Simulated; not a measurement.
**Ni²⁺ in [Ar] 3d8: an all-electron calculation**

What are the levels of the nickel ion Ni2+, how large are its shells, and how does its energy divide?

Program: a radial shooting solver on a logarithmic mesh, Libxc functionals. Level of theory: Dirac Kohn-Sham, PBEsol, spin-unpolarised, spherical densities, point nucleus; open shells are shared between the two j in proportion to 2j + 1. These are calculated values, not measurements, unless marked.

## Step 1: The system

* element: nickel (Z = 28)
* charge: +2
* electrons: 26
* configuration: [Ar] 3d8

The outer shells:

Ni²⁺
```
[Ar] core
3d [↑↓][↑↓][↑↓][↑ ][↑ ]
```

## Step 2: Self-consistent calculation

The run's settings:

```text
Z 28
configuration [Ar] 3d8
relativity Dirac
functional pbe_sol,pbe_sol
spin unpolarised
j_filling average
nucleus point
c 137.035999084
```

The run is started by

```sh
> python run_ks.py task.json out
```

This one command runs every case of the session in turn.

Q: Predict the outcome of this run.

**Answer**, as computed:

```
                        quantity                    value
                    total energy      -1518.30008 hartree
exchange-correlation share of it                   4.05 %
                            −T/E                   1.0161
          highest occupied level        3d5/2, -28.240 eV
    most extended occupied level  3d5/2, <r> = 0.970 bohr
 radius at density 0.001 e/bohr³                2.97 bohr
    maxima of the radial density                        3
         ionisation energy, NIST          35.19 (exp.) eV
```

3 principal shells are occupied and 3 maxima appear in the radial density. −T/E is 1.016: with relativity the kinetic term as defined here no longer equals −E. Minus the highest eigenvalue, 28.240 eV, is 80 % of the tabulated ionisation energy (35.19 eV); the potential of a semilocal functional falls off too fast, so its top eigenvalue is too shallow. Spin polarisation and multiplet splitting are left out.

**Sources of the measured values.**

NIST reports: ionisation energy of Ni²⁺ 35.187 ± 0.019 eV.

The run behind this took 0.09 s of wall time on one thread (processor not recorded).
